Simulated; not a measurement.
# Al2Te3: a trial structure relaxed, part 2 of 3

Where does Al2Te3 go from the start given, structure listed in a database for this formula (Cc, No. 9)?

DFT r2SCAN, scalar-relativistic, plane waves, PAW. The steps go on from the part before.

## Step 3: Relaxing cell and atoms

File input.yaml:

```yaml
crystal:
  lattice:
    - [6.4197059096, -3.67633044, 0.0]
    - [6.4197059096, 3.67633044, 0.0]
    - [-4.0985960861, 0.0, 6.9384249777]
  atoms:
    - { symbol: Al, position: [0.98612463, 0.17824044, 0.50410638] }
    - { symbol: Al, position: [0.67803628, 0.80893535, 0.49492463] }
    - { symbol: Al, position: [0.17824044, 0.98612463, 0.00410638] }
    - { symbol: Al, position: [0.80893535, 0.67803628, 0.99492463] }
    - { symbol: Te, position: [0.13234635, 0.29932794, 0.88807882] }
    - { symbol: Te, position: [0.78197316, 0.97787546, 0.87897262] }
    - { symbol: Te, position: [0.45103072, 0.62270567, 0.85896755] }
    - { symbol: Te, position: [0.29932794, 0.13234635, 0.38807882] }
    - { symbol: Te, position: [0.97787546, 0.78197316, 0.37897262] }
    - { symbol: Te, position: [0.62270567, 0.45103072, 0.35896755] }
basis:
  ecutwfc: 500
kpoints:
  mp_grid: { grid: [6, 6, 4] }
hamiltonian:
  xc: r2scan
scf:
  occupations: { method: gaussian, width: 0.02 }
output:
  forces: true
  stress: true
  eigenvalues: true
relax:
  adjacent_minimum: "off"
  f_tol: 0.01
  max_steps: 80
  cell: { stress_tol: 0.05 }
```

Launch:

```
> dft run input.yaml --threads 4 --pin off --max-ram 8192MiB --backend cpu --events-out ev --progress --plain --runs-dir out
```

Output:

```text
Warning: RAYON_NUM_THREADS=4 ignored (pool sized by the plan → 4); use --threads N
Engine: dft, aarch64-unknown-linux-gnu
Pseudopotentials: kind: paw
Pseudopotential: Al, paw, valence charge 3, recommended cutoff 500 eV (meta_gga), Al.paw
Pseudopotential: Te, paw, valence charge 16, recommended cutoff 500 eV (meta_gga), Te.paw
Functional definition: r2SCAN
  parameter k0 = 0.174
  parameter k1 = 0.065
  parameter a1 = 4.9479
  exchange = r2scan_x(k0 = k0, k1 = k1, a1 = a1)
  correlation = r2scan_c
Crystal: 10 atoms, lattice volume = 327.507 Å³
Basis set: ecut = 500 eV, 8323 PW (Γ), exchange–correlation on 216×216×240 points (64 copies of the dense FFT grid, shifted against one another)
Bands: 65, of which v1, the nominal top of the filled ones, is band 54 counted from 1 (53 counted from 0)
Symmetry: 2 space group operations
Space group: Cc (ITA 9), of the structure as read, at distance tolerance 6.9e-5 Å
k-points: 47 of 144 (time reversal used)
Non-local potential: Al, projectors of the file, l = 0: 2, l = 1: 2, l = 2: 1
Non-local potential: Te, projectors of the file, l = 0: 2, l = 1: 2, l = 2: 2, l = 3: 2
PAW form: soft (Blöchl's): semilocal exchange-correlation on the pseudo side does not see the compensation charge
PAW frozen core: Al, regenerated for the run's functional (the file was generated under x = pbe(κ = 0.804, μ = 0.2195149727645171), c = pbe(β = 0.06672455060314922))
PAW frozen core: Te, regenerated for the run's functional (the file was generated under x = pbe(κ = 0.804, μ = 0.2195149727645171), c = pbe(β = 0.06672455060314922))
PAW one-centre angular grid: Al, 302 points (default); XC on 160 Gauss nodes
PAW one-centre angular grid: Te, 590 points (default); XC on 160 Gauss nodes
Initial density: superposition of atomic densities (neutral atoms: chi_scale 0, normalization atom), corrected by the library's trained network
Initial wavefunctions: pseudopotential atomic-orbital guess
Functional: x = r2scan, c = r2scan; τ floored in thin density (d = 2e-4 eV/Å³)
SCF iter   1: F=—  HF=-44135.985968 eV  |F-HF|=—  |Δ(HF+E_count)|=         —  Δρ=3.15e-3  dr2=8.86e-2  dr2_τ=2.40e-2  ethr=1.77e-3  ⟨swp⟩=8.0  Hψ=13075  notcnv=0  defer=5
preconditioner: auto → Resta (q_TF=auto, 2.268 Å⁻¹)  ε∞=3.8  [insulator: Δε(μ)=1.873 eV  Ē_g=8.530 eV  σ=0.020 eV  W_gap=1.00  n_scr=58 (ndim 8)  ℏωp=14.2 eV  f_vac=0.029  D(μ)=0.00/eV (n_scr^D=0)  ε∞_Penn≈3.8]
SCF iter   2: F=—  HF=-44136.056220 eV  |F-HF|=—  |Δ(HF+E_count)|=   7.03e-2  Δρ=1.95e-3  dr2=2.51e-2  dr2_τ=1.33e-4  ethr=8.20e-5  ⟨swp⟩=3.0  Hψ=5068  notcnv=0  defer=245
SCF iter   3: F=—  HF=-44136.051957 eV  |F-HF|=—  |Δ(HF+E_count)|=   4.26e-3  Δρ=5.29e-4  dr2=5.00e-4  dr2_τ=5.04e-5  ethr=2.33e-5  ⟨swp⟩=4.0  Hψ=5892  notcnv=0  defer=245
SCF iter   4: F=—  HF=-44136.051793 eV  |F-HF|=—  |Δ(HF+E_count)|=   1.64e-4  Δρ=1.99e-4  dr2=1.10e-4  dr2_τ=2.03e-6  ethr=4.63e-7  ⟨swp⟩=2.0  Hψ=5348  notcnv=0  defer=245
SCF iter   5: F=—  HF=-44136.051816 eV  |F-HF|=—  |Δ(HF+E_count)|=   2.29e-5  Δρ=5.04e-5  dr2=1.07e-5  dr2_τ=1.59e-7  ethr=1.02e-7  ⟨swp⟩=2.0  Hψ=3623  notcnv=0  defer=245
SCF iter   6: F=—  HF=-44136.051824 eV  |F-HF|=—  |Δ(HF+E_count)|=   8.16e-6  Δρ=1.51e-5  dr2=7.98e-7  dr2_τ=1.23e-8  ethr=9.87e-9  ⟨swp⟩=2.0  Hψ=3901  notcnv=0  defer=245
SCF iter   7: F=-44136.051824 eV  HF=-44136.051824 eV  |F-HF|=1.89e-8  |Δ(HF+E_count)|=   4.20e-7  Δρ=3.22e-6  dr2=3.96e-8  dr2_τ=1.62e-9  ethr=9.26e-11  ⟨swp⟩=13.9  Hψ=15718  notcnv=0
SCF 1 converged in 7 iterations: F = -44136.051824 eV  dr2 = 3.96e-8
relax step   1: F+E_penalty+E_count = -44136.05182444 eV  Δ(F+E_penalty+E_count) = +0.000e0 eV  max|allowed force component| = 1.412e-2 eV/Å  Δτ_max = 0.0000 Å  P = +0.003 GPa  Ω = 327.507 Å³  (7 SCF iters, dr2 threshold 1.00e-7 eV, accepted)
Crystal: 10 atoms, lattice volume = 326.629 Å³
Basis set: ecut = 500 eV, 8307 PW (Γ), exchange–correlation on 216×216×240 points (64 copies of the dense FFT grid, shifted against one another)
Initial density: handed on by an earlier stage of this run
Initial wavefunctions: those handed on with the density
iter 1 solved again at ethr=1.16e-6 eV; its pass at ethr=3.10e-3 eV (dr2=1.25e-3 eV) is discarded
SCF iter   1: F=—  HF=-44136.044882 eV  |F-HF|=—  |Δ(HF+E_count)|=         —  Δρ=6.96e-4  dr2=1.31e-3  dr2_τ=1.32e-2  ethr=1.16e-6  ⟨swp⟩=3.2  Hψ=15070  notcnv=0
preconditioner: auto → Resta (q_TF=auto, 2.269 Å⁻¹)  ε∞=3.8  [insulator: Δε(μ)=1.795 eV  Ē_g=8.503 eV  σ=0.020 eV  W_gap=1.00  n_scr=58 (ndim 8)  ℏωp=14.2 eV  f_vac=0.030  D(μ)=0.00/eV (n_scr^D=0)  ε∞_Penn≈3.8]
SCF iter   2: F=—  HF=-44136.051105 eV  |F-HF|=—  |Δ(HF+E_count)|=   6.22e-3  Δρ=4.55e-4  dr2=5.39e-4  dr2_τ=5.37e-6  ethr=1.16e-6  ⟨swp⟩=3.0  Hψ=7049  notcnv=0
SCF iter   3: F=—  HF=-44136.051190 eV  |F-HF|=—  |Δ(HF+E_count)|=   8.41e-5  Δρ=8.51e-5  dr2=2.46e-5  dr2_τ=2.05e-6  ethr=5.00e-7  ⟨swp⟩=2.0  Hψ=3901  notcnv=0
SCF iter   4: F=—  HF=-44136.051197 eV  |F-HF|=—  |Δ(HF+E_count)|=   7.39e-6  Δρ=3.85e-5  dr2=3.76e-6  dr2_τ=5.95e-8  ethr=2.28e-8  ⟨swp⟩=2.0  Hψ=4653  notcnv=0
SCF iter   5: F=—  HF=-44136.051203 eV  |F-HF|=—  |Δ(HF+E_count)|=   6.03e-6  Δρ=9.44e-6  dr2=2.74e-7  dr2_τ=1.10e-8  ethr=3.48e-9  ⟨swp⟩=2.0  Hψ=3995  notcnv=0
SCF iter   6: F=-44136.051203 eV  HF=-44136.051203 eV  |F-HF|=5.11e-9  |Δ(HF+E_count)|=   1.97e-7  Δρ=1.63e-6  dr2=1.15e-8  dr2_τ=3.07e-10  ethr=1.15e-11  ⟨swp⟩=5.4  Hψ=14851  notcnv=0
SCF 2 converged in 6 iterations: F = -44136.051203 eV  dr2 = 1.15e-8
relax step   2: F+E_penalty+E_count = -44136.05120314 eV  Δ(F+E_penalty+E_count) = +6.213e-4 eV  max|allowed force component| = 3.738e-2 eV/Å  Δτ_max = 0.0200 Å  P = -0.001 GPa  Ω = 326.629 Å³  energy of the carried Pulay correction = +6.169e-5 eV  (6 SCF iters, dr2 threshold 1.25e-8 eV, rejected (line search))
Crystal: 10 atoms, lattice volume = 327.207 Å³
Basis set: ecut = 500 eV, 8319 PW (Γ), exchange–correlation on 216×216×240 points (64 copies of the dense FFT grid, shifted against one another)
iter 1 solved again at ethr=4.11e-7 eV; its pass at ethr=3.10e-3 eV (dr2=4.44e-4 eV) is discarded
SCF iter   1: F=—  HF=-44136.049754 eV  |F-HF|=—  |Δ(HF+E_count)|=         —  Δρ=4.14e-4  dr2=4.64e-4  dr2_τ=4.72e-3  ethr=4.11e-7  ⟨swp⟩=3.1  Hψ=14991  notcnv=0
preconditioner: auto → Resta (q_TF=auto, 2.268 Å⁻¹)  ε∞=3.8  [insulator: Δε(μ)=1.812 eV  Ē_g=8.504 eV  σ=0.020 eV  W_gap=1.00  n_scr=58 (ndim 8)  ℏωp=14.2 eV  f_vac=0.031  D(μ)=0.00/eV (n_scr^D=0)  ε∞_Penn≈3.8]
SCF iter   2: F=—  HF=-44136.052247 eV  |F-HF|=—  |Δ(HF+E_count)|=   2.49e-3  Δρ=2.68e-4  dr2=1.90e-4  dr2_τ=1.87e-6  ethr=4.11e-7  ⟨swp⟩=3.0  Hψ=6546  notcnv=0
SCF iter   3: F=—  HF=-44136.052273 eV  |F-HF|=—  |Δ(HF+E_count)|=   2.66e-5  Δρ=5.04e-5  dr2=7.42e-6  dr2_τ=7.50e-7  ethr=1.76e-7  ⟨swp⟩=2.0  Hψ=3916  notcnv=0
SCF iter   4: F=—  HF=-44136.052283 eV  |F-HF|=—  |Δ(HF+E_count)|=   1.00e-5  Δρ=2.25e-5  dr2=1.21e-6  dr2_τ=1.95e-8  ethr=6.87e-9  ⟨swp⟩=2.0  Hψ=4653  notcnv=0
SCF iter   5: F=—  HF=-44136.052284 eV  |F-HF|=—  |Δ(HF+E_count)|=   9.04e-7  Δρ=5.58e-6  dr2=9.64e-8  dr2_τ=4.13e-9  ethr=1.12e-9  ⟨swp⟩=2.0  Hψ=4004  notcnv=0
SCF iter   6: F=—  HF=-44136.052284 eV  |F-HF|=—  |Δ(HF+E_count)|=   6.73e-8  Δρ=9.15e-7  dr2=3.51e-9  dr2_τ=9.25e-11  ethr=8.93e-11  ⟨swp⟩=2.0  Hψ=4653  notcnv=0
SCF iter   7: F=—  HF=-44136.052284 eV  |F-HF|=—  |Δ(HF+E_count)|=   2.76e-9  Δρ=3.15e-7  dr2=3.29e-10  dr2_τ=7.30e-12  ethr=3.25e-12  ⟨swp⟩=2.0  Hψ=4183  notcnv=0
SCF iter   8: F=-44136.052284 eV  HF=-44136.052284 eV  |F-HF|=1.46e-11  |Δ(HF+E_count)|=  2.33e-10  Δρ=8.51e-8  dr2=2.72e-11  dr2_τ=1.04e-12  ethr=1.00e-12  ⟨swp⟩=5.1  Hψ=10450  notcnv=0
SCF 3 converged in 8 iterations: F = -44136.052284 eV  dr2 = 2.72e-11
relax step   3: F+E_penalty+E_count = -44136.05228431 eV  Δ(F+E_penalty+E_count) = -4.599e-4 eV  max|allowed force component| = 2.547e-3 eV/Å  Δτ_max = 0.0089 Å  P = +0.001 GPa  Ω = 327.207 Å³  energy of the carried Pulay correction = +2.103e-5 eV  (8 SCF iters, accepted)
Initial wavefunctions: pseudopotential atomic-orbital guess (no wavefunctions were taken with the density)
iter 1 solved again at ethr=5.77e-7 eV; its pass at ethr=3.10e-3 eV (dr2=6.23e-4 eV) is discarded
SCF iter   1: F=—  HF=-44136.052256 eV  |F-HF|=—  |Δ(HF+E_count)|=         —  Δρ=2.06e-6  dr2=4.02e-9  dr2_τ=1.61e-9  ethr=5.77e-7  ⟨swp⟩=4.0  Hψ=21154  notcnv=0
eigensolver tolerance schedule: the retry pair's looser diagonalisation over-reported the residual by 155116.32 of it (diagonalisation noise at an unbounded share of the residual, at the tolerance the schedule requests for it); recorded, not acted on — ethr = c·dr2/N_el stays at c = 1.0e-1
preconditioner: auto → Resta (q_TF=auto, 2.268 Å⁻¹)  ε∞=3.8  [insulator: Δε(μ)=1.809 eV  Ē_g=8.504 eV  σ=0.020 eV  W_gap=1.00  n_scr=58 (ndim 8)  ℏωp=14.2 eV  f_vac=0.030  D(μ)=0.00/eV (n_scr^D=0)  ε∞_Penn≈3.8]
SCF iter   2: F=—  HF=-44136.052261 eV  |F-HF|=—  |Δ(HF+E_count)|=   5.46e-6  Δρ=1.06e-6  dr2=1.35e-9  dr2_τ=8.35e-10  ethr=3.72e-12  ⟨swp⟩=4.7  Hψ=9210  notcnv=0
SCF iter   3: F=—  HF=-44136.052261 eV  |F-HF|=—  |Δ(HF+E_count)|=   7.65e-9  Δρ=7.97e-7  dr2=5.32e-10  dr2_τ=3.61e-10  ethr=1.25e-12  ⟨swp⟩=1.1  Hψ=3058  notcnv=0
SCF iter   4: F=-44136.052261 eV  HF=-44136.052261 eV  |F-HF|=1.46e-11  |Δ(HF+E_count)|=   1.23e-8  Δρ=9.11e-8  dr2=3.07e-11  dr2_τ=5.15e-12  ethr=1.00e-12  ⟨swp⟩=5.2  Hψ=12745  notcnv=0
SCF 4 converged in 4 iterations: F = -44136.052261 eV  dr2 = 3.07e-11
relax step   4: F+E_penalty+E_count = -44136.05226138 eV  Δ(F+E_penalty+E_count) = +2.293e-5 eV  max|allowed force component| = 2.547e-3 eV/Å  Δτ_max = 0.0000 Å  P = +0.001 GPa  Ω = 327.207 Å³  stress off target by 8.78e-3 GPa  SCF on the basis re-selected at this cell (its energy is not comparable with the rows above)  (4 SCF iters)
basis re-selected at this cell: Δ(F+E_penalty+E_count) = +2.293e-5 eV, ΔP = -0.000 GPa vs the last step (what re-selecting the basis moved, of the pressure what is left beyond the Pulay correction that the steps carried, after the strain that the cell walked since its last selection, with what the two solves' SCF thresholds leave and, on support functions, any second-order correction that the steps lacked; it is no measure of the basis error at this ecutwfc). This SCF's stress stands 8.78e-3 GPa from its target on what of the cell is left free (relax.cell.stress_tol is 5.00e-2 GPa) and its largest allowed force component is 2.55e-3 eV/Å (relax.f_tol is 1.00e-2 eV/Å): within both
SCF converged after 4 iterations
Free energy (F): -44136.052261 eV
Harris-Foulkes:  -44136.052261 eV  (|F-HF|=1.46e-11)
Internal energy: -44136.052261 eV  (E = F + TS)
E sigma→0 (E₀):  -44136.052261 eV
Fermi energy:    6.687109 eV
--- Per-component energies (eV) ---
  E_band       = -1847.995227
  E_kinetic    = 1170.250486
  E_local      = -9229.863728  (includes V_loc(G=0)·N_el)
  E_nonlocal   = -1821.721989
  E_hartree    = 5572.460735
  E_xc         = -835.325700
  E_vxc        = -790.081289  (∫ρ·V_xc dr)
  E_paw        = -30013.548191  (= ΣΔE_a)
  E_vpaw       = -2367.051230  (= ΣTr[D̂ρ^β])
  E_aug_tail   = -0.000232  (compensation charges beyond the density's cutoff)
  E_vtau       = 45.551532  (kinetic-family band-sum trace: ∫τ·v_τ [+ j·A + Jᵃ·Aᵃ] dr)
  E_ewald      = -8979.772344
  E_core_change = 1.468701  (= ΣΔE_core)
  E_smearing   = -0.000000  (= −TS)
  E_closure    = -0.000000  (closes the sum)
  Σ components = -44136.052261   (vs F -44136.052261, Δ=0.00e0)
--- Forces (eV/Å), atoms counted from 1 ---
  atom   1  Al     0.00059695    -0.00187915     0.00116314
  atom   2  Al    -0.00152313     0.00133770     0.00175311
  atom   3  Al     0.00059695     0.00187915     0.00116314
  atom   4  Al    -0.00152313    -0.00133770     0.00175311
  atom   5  Te    -0.00144675     0.00196401     0.00003594
  atom   6  Te    -0.00017382     0.00059678    -0.00101379
  atom   7  Te     0.00254657    -0.00000093    -0.00194306
  atom   8  Te    -0.00144675    -0.00196401     0.00003594
  atom   9  Te    -0.00017382    -0.00059678    -0.00101379
  atom  10  Te     0.00254657     0.00000093    -0.00194306
  max |Σ_I F_I| component: 9.31e-6 eV/Å
--- Stress (GPa, compression-positive) ---
       -0.008768      -0.000000      -0.000302
       -0.000000       0.008457       0.000000
       -0.000297       0.000000       0.001987
  P = ⅓ Tr σ = 0.0006 GPa (0.006 kbar)
--- Band table (eV; the first three rows and the last of 47) ---
  k-point 0: bands = ["-31.7075", "-31.7072", "-31.7046", "-31.7036", "-31.6677", "-31.6673", "-31.6649", "-31.6647", "-31.6276", "-31.6276", "-31.6199", "-31.6197", "-31.5965", "-31.5964", "-31.5848", "-31.5847", "-31.5823", "-31.5821", "-31.5567", "-31.5561", "-30.9333", "-30.9332", "-30.9179", "-30.9178", "-30.8119", "-30.8119", "-30.7669", "-30.7668", "-30.7544", "-30.7535", "-6.7812", "-5.6797", "-5.5451", "-5.5327", "-4.9145", "-4.8898", "-0.3961", "-0.3239", "-0.2768", "1.6845", "1.7093", "1.8885", "2.3474", "2.4669", "2.5170", "3.2365", "3.3500", "3.8355", "4.1736", "4.5082", "4.7499", "5.0878", "5.3016", "5.7824", "7.7388", "7.7987", "8.1605", "8.5756", "8.9036", "9.2796", "9.7502", "9.7608", "10.1219", "10.1629", "10.7941"]
  k-point 1: bands = ["-31.7075", "-31.7073", "-31.7045", "-31.7038", "-31.6677", "-31.6674", "-31.6648", "-31.6647", "-31.6276", "-31.6276", "-31.6199", "-31.6197", "-31.5965", "-31.5964", "-31.5848", "-31.5847", "-31.5822", "-31.5821", "-31.5566", "-31.5562", "-30.9333", "-30.9332", "-30.9179", "-30.9178", "-30.8119", "-30.8119", "-30.7669", "-30.7668", "-30.7543", "-30.7537", "-6.6549", "-5.8907", "-5.5494", "-5.5421", "-4.9091", "-4.8944", "-0.2888", "-0.2462", "0.1997", "1.5422", "1.8286", "1.8956", "2.2396", "2.5023", "2.6669", "2.8171", "3.1176", "3.5718", "4.1126", "4.4966", "4.7638", "4.7925", "5.1952", "5.4708", "7.8330", "8.1245", "8.3925", "8.5905", "9.0175", "9.5139", "9.8601", "9.9458", "10.0944", "10.6583", "10.6907"]
  k-point 2: bands = ["-31.7074", "-31.7074", "-31.7042", "-31.7042", "-31.6676", "-31.6676", "-31.6648", "-31.6648", "-31.6276", "-31.6276", "-31.6198", "-31.6198", "-31.5964", "-31.5964", "-31.5848", "-31.5848", "-31.5822", "-31.5822", "-31.5564", "-31.5564", "-30.9333", "-30.9333", "-30.9178", "-30.9178", "-30.8119", "-30.8119", "-30.7669", "-30.7669", "-30.7540", "-30.7540", "-6.3121", "-6.3121", "-5.5522", "-5.5522", "-4.9020", "-4.9020", "-0.1424", "-0.1424", "1.1790", "1.1790", "1.6006", "1.6006", "2.4675", "2.4675", "2.7404", "2.7404", "3.0760", "3.0760", "4.0710", "4.0710", "4.7194", "4.7194", "5.1667", "5.1667", "8.3828", "8.3828", "8.4381", "8.4381", "9.4995", "9.4995", "10.0660", "10.0660", "10.3006", "10.3006", "10.8367"]
  k-point 46: bands = ["-31.7074", "-31.7074", "-31.7041", "-31.7041", "-31.6676", "-31.6676", "-31.6648", "-31.6648", "-31.6276", "-31.6276", "-31.6198", "-31.6198", "-31.5964", "-31.5964", "-31.5848", "-31.5848", "-31.5822", "-31.5822", "-31.5564", "-31.5564", "-30.9333", "-30.9333", "-30.9178", "-30.9178", "-30.8119", "-30.8119", "-30.7669", "-30.7669", "-30.7540", "-30.7540", "-6.2220", "-6.2220", "-5.6103", "-5.6103", "-4.9762", "-4.9762", "-0.2773", "-0.2773", "0.8548", "0.8548", "1.9235", "1.9235", "2.7514", "2.7514", "3.0863", "3.0863", "3.5344", "3.5344", "4.0700", "4.0700", "4.3617", "4.3617", "5.1972", "5.1972", "7.7492", "7.7492", "8.4851", "8.4851", "8.8890", "8.8890", "9.4424", "9.4424", "9.9638", "9.9638", "10.7544"]
--- Relaxed structure (3 steps of the walk, 2 accepted, 1 SCFs on fresh bases) ---
  F+E_penalty+E_count = -44136.05226138 eV   max|allowed force component| = 2.547e-3 eV/Å   (the final SCF, on the basis selected at the relaxed cell)
  cell:  # Å, volume = 327.2072 Å³
    - [6.419251751655844, -3.6776613327169336, 0.0007234597295276893]
    - [6.419251751655844, 3.6776613327169336, 0.0007234597295276913]
    - [-4.097524217524243, 1.9607943476151053e-18, 6.929594345006731]
  atoms:
    - { symbol: Al, position: [0.9869997633960061, 0.17751219219784256, 0.5040514906401715] }
    - { symbol: Al, position: [0.6780384896587696, 0.8081824081571837, 0.494778629034047] }
    - { symbol: Al, position: [0.17751219219784262, 0.9869997633960063, 0.004051490640171624] }
    - { symbol: Al, position: [0.8081824081571836, 0.6780384896587696, 0.994778629034047] }
    - { symbol: Te, position: [0.1326690468514682, 0.3001185998211991, 0.8886041194520128] }
    - { symbol: Te, position: [0.7816291344874373, 0.9783108685618391, 0.8793005626525195] }
    - { symbol: Te, position: [0.4497037713691073, 0.6234317254991473, 0.8583151982212487] }
    - { symbol: Te, position: [0.30011859982119904, 0.13266904685146813, 0.38860411945201284] }
    - { symbol: Te, position: [0.9783108685618389, 0.7816291344874371, 0.3793005626525195] }
    - { symbol: Te, position: [0.6234317254991473, 0.44970377136910733, 0.3583151982212488] }
```

Run time: 4.4 min. Hardware: 4 threads of Arm Neoverse V1, shared host; peak memory 1.9 GiB.

Step by step:

```
step  E - E(step 1) (eV/cell)  largest force component (eV/Å)  pressure (GPa)  volume (Å³)
   1                   0.0000                          0.0141            0.00       327.51
   2                   0.0006                          0.0374            0.00       326.63
   3                  -0.0005                          0.0025            0.00       327.21
   4                  -0.0004                          0.0025            0.00       327.21
```

Step 1 is the start. Step 4 repeats the geometry before it on a plane-wave basis chosen anew for that cell, so its energy need not be comparable with the rows above. Step 2 was tried and not accepted.

Lengths and angles in the start's conventional setting:

|  | before | after | change |
| --- | --- | --- | --- |
| a (Å) | 12.839 | 12.839 | 0.0 % |
| b (Å) | 7.353 | 7.355 | 0.0 % |
| c (Å) | 8.059 | 8.050 | -0.1 % |
| β (°) | 120.57 | 120.59 | 0.0 % |
| volume (Å³/atom) | 32.75 | 32.72 | -0.1 % |
| shortest distance (Å) | 2.547 | 2.547 | 0.0 % |
| space group (0.01 Å) | Cc | Cc | same |

The run keeps the 2 symmetry operations of the start, so it could not have lowered the symmetry.

[end of part 2 of 3]
